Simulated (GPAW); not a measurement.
AlFe3B:

```
Fe Al B
1.0
     3.82232    0.00000    0.00000
     0.00000    3.82232    0.00000
     0.00000    0.00000    3.82232
Fe Al B
3 1 1
Direct
  0.00000 0.00000 0.50000
  0.00000 0.50000 0.00000
  0.50000 0.00000 0.00000
  0.50000 0.50000 0.50000
  0.00000 0.00000 0.00000
```

The cell comes from a database or a generator and needn't be the stable form of this composition.

* Program: GPAW 26.7.0
* Task: relaxation of cell and atoms
* Functional: PBEsol
* Dispersion: D4
* Potentials or basis: PAW data sets generated in the run's folder for this functional
* Cutoff: 800 eV
* Basis: pw
* k mesh: 6 × 6 × 6
* Occupations: fermi-dirac, width 0.05 eV
* Spin: collinear spin, ferromagnetic start
* Starting moments: [3.0, 3.0, 3.0, 0.0, 0.0] μB

At the start: pressure -8.4 GPa; volume 11.17 Å³/atom.

**Question.** How do energy, volume and symmetry change on relaxing?

**Answer.** Over 4 steps the energy falls by 11.0 meV/atom and the volume is 10.70 Å³/atom (-4.2 %); space group Pm-3m (No. 221, to 0.05 Å); moment 4.02 μB per cell.

Step by step:
```
step  energy change (eV)  largest force (eV/Å)  pressure (GPa)  volume (Å³)
   1              0.0000                0.0000           -8.35        55.84
   2             -0.0128                0.0000           -7.45        55.57
   3             -0.0547                0.0000            0.41        53.42
   4             -0.0551                0.0000           -0.02        53.52
```

Final structure:
```
CELL_PARAMETERS angstrom
3.76864 0.00000 0.00000
0.00000 3.76864 0.00000
0.00000 0.00000 3.76864
ATOMIC_POSITIONS crystal
Fe 0.00000 0.00000 0.50000
Fe 0.00000 0.50000 0.00000
Fe 0.50000 0.00000 0.00000
Al 0.50000 0.50000 0.50000
B 0.00000 0.00000 0.00000
```

Caveat: each step starts from the last one's moments, so a moment once lost doesn't come back; the real-space grid changes only in steps as the cell moves; pairwise dispersion overbinds metals, which lowers pressure and volume.

The PBEsol+D4 cell relaxation behind this (5 atoms in its input) took 5 min on one thread of Intel Xeon Platinum 8259CL (Skylake/Cascade Lake). The host was shared, so the time is rough.
